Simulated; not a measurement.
# CH₂AlClN₂: single points with varied inputs, part 2 of 2

Gaussian basis; the settings change from run to run. Earlier steps stand in the parts before.

## Step 7: SPW92/aug-pcseg-2

Options: multiplicity 3, a point charge of -1.00 e beside it, high accuracy.

The input, in.yaml:

```yaml
crystal:
  periodic: [false, false, false]
  atoms:
    - {symbol: Cl, position_ang: [-0.717741, -3.116707, 0.220333]}
    - {symbol: Al, position_ang: [-0.287644, -1.092179, 0.311771]}
    - {symbol: N, position_ang: [-0.163810, 0.364125, 1.420425]}
    - {symbol: C, position_ang: [0.163921, 0.959982, 0.323821]}
    - {symbol: N, position_ang: [0.203636, 0.195393, -0.847754]}
    - {symbol: H, position_ang: [0.411549, 2.027048, 0.260797]}
    - {symbol: H, position_ang: [0.451289, 0.594438, -1.735192]}
basis:
  gaussian: {orbitals: aug-pcseg-2, point_charges: [{charge: -1.00, position_ang: [5.209, 0.327, -0.836]}]}
magnetization: {spin_polarized: true, initial_magnetization: 2}
hamiltonian: {xc: {name: SPW92}}
accuracy: high
output: {forces: true}
```

Launch:

```
> dft run in.yaml --threads 2 --pin off --events-out ev --progress --plain --max-ram 4352MiB
```

The program printed (excerpt; [...] marks lines left out):

```text
Functional definition: SPW92
  name "SPW92"
  cite "Dirac, Proc. Camb. Phil. Soc. 26, 376 (1930) doi:10.1017/S0305004100016108"
  cite "Slater, Phys. Rev. 81, 385 (1951) doi:10.1103/PhysRev.81.385"
  cite "Perdew & Wang, Phys. Rev. B 45, 13244 (1992) doi:10.1103/PhysRevB.45.13244"
[...]
4352 factors; integrals over basis functions are off by at most 3.5e-9 eV
[...]
mean field -23067.77341553 eV, -847.7250371221 hartree, gradient 4.2e-8 eV, S^2 2.002723; 8 other end points of the search recorded, 0 dependent functions left out
[...]
reference -23067.77342364 eV, -847.7250374203 hartree; 27, 25 occupied and 257, 259 virtual orbitals, 4352 factors
Total energy: -23067.77342364 eV, -847.7250374203 hartree
Atom 0 at    -0.717741    -3.116707     0.220333 Å, force     0.236939    -0.348059     0.030347 eV/Å
Atom 1 at    -0.287644    -1.092179     0.311771 Å, force    -1.188041    -1.592501     0.422223 eV/Å
Atom 2 at    -0.163810     0.364125     1.420425 Å, force    -0.942606    -2.654137     2.119070 eV/Å
Atom 3 at     0.163921     0.959982     0.323821 Å, force     1.964898     4.112417    -3.650433 eV/Å
Atom 4 at     0.203636     0.195393    -0.847754 Å, force    -0.141963    -0.016037     1.969530 eV/Å
Atom 5 at     0.411549     2.027048     0.260797 Å, force    -0.056374     0.117283    -0.138134 eV/Å
Atom 6 at     0.451289     0.594438    -1.735192 Å, force     0.249223     0.373761    -0.718679 eV/Å
Dipole moment:     0.650815     0.457538    -0.698799 e Å
```

Run time: 37 s. Hardware: 2 threads of INTEL XEON PLATINUM 8581C at 2.30GHz, shared host; peak memory 2.6 GiB.

Largest force 5.839 eV/Å, dipole 5.09 D, ⟨S²⟩ 2.003.

## Step 8: wPBEh/cc-pVDZ

This run has atoms shaken by 0.08 Å, a point charge of 0.50 e beside it.

The input, in.yaml:

```yaml
crystal:
  periodic: [false, false, false]
  atoms:
    - {symbol: Cl, position_ang: [-0.574124, -3.113821, 0.350467]}
    - {symbol: Al, position_ang: [-0.304219, -1.062364, 0.258546]}
    - {symbol: N, position_ang: [-0.206110, 0.449602, 1.528505]}
    - {symbol: C, position_ang: [0.225893, 0.822042, 0.420414]}
    - {symbol: N, position_ang: [0.054587, 0.327278, -0.989523]}
    - {symbol: H, position_ang: [0.438723, 1.983857, 0.126126]}
    - {symbol: H, position_ang: [0.466317, 0.553156, -1.712765]}
basis:
  gaussian: {orbitals: cc-pVDZ, point_charges: [{charge: 0.50, position_ang: [3.343, 0.860, -0.931]}]}
hamiltonian: {xc: {name: wPBEh}}
output: {forces: true}
```

Launched as before.

The program printed (excerpt; [...] marks lines left out):

```text
Functional definition: wPBEh
  name "wPBEh"
  cite "Heyd, Scuseria & Ernzerhof, J. Chem. Phys. 118, 8207 (2003) doi:10.1063/1.1564060"
  cite "Krukau, Vydrov, Izmaylov & Scuseria, J. Chem. Phys. 125, 224106 (2006) doi:10.1063/1.2404663"
  cite "Heyd & Scuseria, J. Chem. Phys. 120, 7274 (2004) doi:10.1063/1.1668634"
  cite "Ernzerhof & Perdew, J. Chem. Phys. 109, 3313 (1998) doi:10.1063/1.476928"
  cite "Perdew, Burke & Ernzerhof, Phys. Rev. Lett. 77, 3865 (1996) doi:10.1103/PhysRevLett.77.3865"
  parent pbe
[...]
865 factors; integrals over basis functions are off by at most 1.2e-3 eV
80 factors; integrals over basis functions are off by at most 3.0e-7 eV
[...]
mean field -23158.03731577 eV, -851.0421742731 hartree, gradient 3.1e-5 eV, S^2 0.000000; 0 other end points of the search recorded, 0 dependent functions left out
[...]
reference -23158.03735348 eV, -851.0421756591 hartree; 26, 26 occupied and 62, 62 virtual orbitals, 865 factors
Total energy: -23158.03735348 eV, -851.0421756591 hartree
Atom 0 at    -0.574124    -3.113821     0.350467 Å, force     0.004168    -0.465057    -0.031307 eV/Å
Atom 1 at    -0.304219    -1.062364     0.258546 Å, force    -0.780359    -0.197662    -0.426642 eV/Å
Atom 2 at    -0.206110     0.449602     1.528505 Å, force    -0.089741    -3.163260    -0.577944 eV/Å
Atom 3 at     0.225893     0.822042     0.420414 Å, force     1.015148     8.446319    -4.941815 eV/Å
Atom 4 at     0.054587     0.327278    -0.989523 Å, force    -6.474384    -6.592946    13.666386 eV/Å
Atom 5 at     0.438723     1.983857     0.126126 Å, force     0.392684    -1.630252     1.541163 eV/Å
Atom 6 at     0.466317     0.553156    -1.712765 Å, force     5.921351     3.580865    -9.273107 eV/Å
Dipole moment:     0.019375    -0.150293    -0.390412 e Å
```

Wall time 1.4 s (2 threads of INTEL XEON PLATINUM 8581C at 2.30GHz, shared host).

Largest force 16.497 eV/Å, dipole 2.01 D.

## Step 9: wB97M-V/6-31G*

This run has charge +1, multiplicity 2, restricted open-shell orbitals, finite nuclei.

The input, in.yaml:

```yaml
crystal:
  periodic: [false, false, false]
  atoms:
    - {symbol: Cl, position_ang: [-0.717741, -3.116707, 0.220333]}
    - {symbol: Al, position_ang: [-0.287644, -1.092179, 0.311771]}
    - {symbol: N, position_ang: [-0.163810, 0.364125, 1.420425]}
    - {symbol: C, position_ang: [0.163921, 0.959982, 0.323821]}
    - {symbol: N, position_ang: [0.203636, 0.195393, -0.847754]}
    - {symbol: H, position_ang: [0.411549, 2.027048, 0.260797]}
    - {symbol: H, position_ang: [0.451289, 0.594438, -1.735192]}
basis:
  gaussian: {orbitals: "6-31G*", nuclear_model: gaussian}
total_charge: 1
magnetization: {spin_polarized: false, initial_magnetization: 1}
hamiltonian: {xc: {name: wB97M-V}}
```

Launched as before.

The program printed (excerpt; [...] marks lines left out):

```text
Functional definition: wB97M-V
  name "wB97M-V"
  cite "Mardirossian & Head-Gordon, J. Chem. Phys. 144, 214110 (2016) doi:10.1063/1.4952647"
  cite "Becke, J. Chem. Phys. 107, 8554 (1997) doi:10.1063/1.475007"
  cite "Vydrov & Van Voorhis, J. Chem. Phys. 133, 244103 (2010) doi:10.1063/1.3521275"
  # Of w^i u^j: cxij and so on, Table III.
[...]
  gx(w, u) = 1 - cx + cx01*u + cx10*w
  gss(w, u) = css00 + css04*u^4 + css10*w + css20*w^2 + css43*w^4*u^3
  gos(w, u) = cos00 + cos10*w + (cos20 + cos21*u)*w^2 + (cos60 + cos61*u)*w^6
[...]
      + integral(e_c_pw_mod_opposite_spin*gos(b97_w_opposite, b97_u_opposite)) + vv10(b, c)
813 factors; integrals over basis functions are off by at most 7.4e-4 eV
212 factors; integrals over basis functions are off by at most 1.1e-5 eV
[...]
mean field -23158.67708881 eV, -851.0656854988 hartree, gradient 2.8e-5 eV, S^2 0.750000; 4 other end points of the search recorded, 0 dependent functions left out
reference -23158.67713428 eV, -851.0656871698 hartree; 26, 25 occupied and 61, 62 virtual orbitals, 813 factors
Total energy: -23158.67713428 eV, -851.0656871698 hartree
```

Wall time 17 s (2 threads of INTEL XEON PLATINUM 8581C at 2.30GHz, shared host); peak memory 0.42 GiB.

## Step 10: LC-wPBE/def2-SVPD

Options: density fitting with def2-universal-jkfit, high accuracy.

Changes to in.yaml since step 9:

```diff
@@ -11,5 +11,5 @@
 basis:
-  gaussian: {orbitals: "6-31G*", nuclear_model: gaussian}
-total_charge: 1
-magnetization: {spin_polarized: false, initial_magnetization: 1}
-hamiltonian: {xc: {name: wB97M-V}}
+  gaussian: {orbitals: def2-SVPD, fitting: {mean_field: def2-universal-jkfit}}
+hamiltonian: {xc: {name: LC-wPBE}}
+accuracy: high
+output: {forces: true}
```

Same command.

The program printed (excerpt; [...] marks lines left out):

```text
Functional definition: LC-wPBE
  name "LC-wPBE"
  cite "Vydrov & Scuseria, J. Chem. Phys. 125, 234109 (2006) doi:10.1063/1.2409292"
  cite "Heyd & Scuseria, J. Chem. Phys. 120, 7274 (2004) doi:10.1063/1.1668634"
  cite "Ernzerhof & Perdew, J. Chem. Phys. 109, 3313 (1998) doi:10.1063/1.476928"
  cite "Perdew, Burke & Ernzerhof, Phys. Rev. Lett. 77, 3865 (1996) doi:10.1103/PhysRevLett.77.3865"
  parent pbe
[...]
521 factors; integrals over basis functions are off by at most 2.3e-1 eV
521 factors; integrals over basis functions are off by at most 3.6e-3 eV
[...]
mean field -23153.92848750 eV, -850.8911776193 hartree, gradient 6.5e-8 eV, S^2 0.000000; 0 other end points of the search recorded, 0 dependent functions left out
[...]
reference -23153.92848750 eV, -850.8911776193 hartree; 26, 26 occupied and 101, 101 virtual orbitals, 521 factors
Total energy: -23153.92848750 eV, -850.8911776193 hartree
Atom 0 at    -0.717741    -3.116707     0.220333 Å, force    -0.016962    -0.080245    -0.005137 eV/Å
Atom 1 at    -0.287644    -1.092179     0.311771 Å, force    -0.055453    -0.143940     0.132199 eV/Å
Atom 2 at    -0.163810     0.364125     1.420425 Å, force     0.018650    -0.086743    -0.210305 eV/Å
Atom 3 at     0.163921     0.959982     0.323821 Å, force    -0.012483     0.111343     0.204656 eV/Å
Atom 4 at     0.203636     0.195393    -0.847754 Å, force    -0.007058    -0.011229     0.029097 eV/Å
Atom 5 at     0.411549     2.027048     0.260797 Å, force     0.045920     0.203622    -0.005097 eV/Å
Atom 6 at     0.451289     0.594438    -1.735192 Å, force     0.027386     0.007193    -0.145414 eV/Å
Dipole moment:     0.116799     0.043953    -0.598376 e Å
```

It took 2.6 s on 2 threads of INTEL XEON PLATINUM 8581C at 2.30GHz, shared host.

Largest force 0.233 eV/Å, dipole 2.94 D.

## Step 11: The runs in one table

```tsv
level	charge	multiplicity	geometry	functions	energy (eV)	time
B97M-V/x2c-TZVPPall	-1	2	relaxed	205	-23219.565	32 s
revPBE/aug-pcseg-2	0	1	scaled	284	-23168.677	2.8 s
B97/x2c-TZVPPall	0	1	relaxed	205	-23221.970	13 s
PBEsol/def2-SVPD	0	1	relaxed	127	-23101.741	1.2 s
revPBE/def2-mTZVP	0	1	shaken	107	-23167.744	0.8 s
SPW92/aug-pcseg-2	0	3	relaxed, point charge	284	-23067.773	37 s
wPBEh/cc-pVDZ	0	1	shaken, point charge	88	-23158.037	1.4 s
wB97M-V/6-31G*	1	2	relaxed	87	-23158.677	17 s
LC-wPBE/def2-SVPD	0	1	relaxed	127	-23153.928	2.6 s
```

## Step 12: Outcome

What follows sums up all 2 parts.

| quantity | value |
| --- | --- |
| runs | 9 |
| quickest | revPBE/def2-mTZVP, 0.8 s |
| slowest | SPW92/aug-pcseg-2, 37 s |
| spread of total energies, same state and geometry | 120.2 eV |
| dipole, same state and geometry | 2.82 to 2.94 D |

**Reading.** SPW92/aug-pcseg-2 took 46 times as long as revPBE/def2-mTZVP. The jobs differ in tasks and options as well as level. The totals spread over 120 eV; they can't be compared across methods or bases. Some of these runs are scalar-relativistic and others not, which shifts the totals of all-electron atoms past neon by eV; core potentials, where a basis has them, take the core out of the total altogether. At the PBE0-D4/def2-TZVP geometry and in the same state, runs without warnings or point charges leave forces up to 1.15 eV/Å (PBEsol/def2-SVPD), against 5.7 eV/Å where the atoms were moved. At that geometry and state the dipole changes by 4 % between the lowest and highest value.

Hardware for the timed runs behind this: 2 threads of Intel Xeon Platinum 8581C. The machines were shared, and the program was a development build.
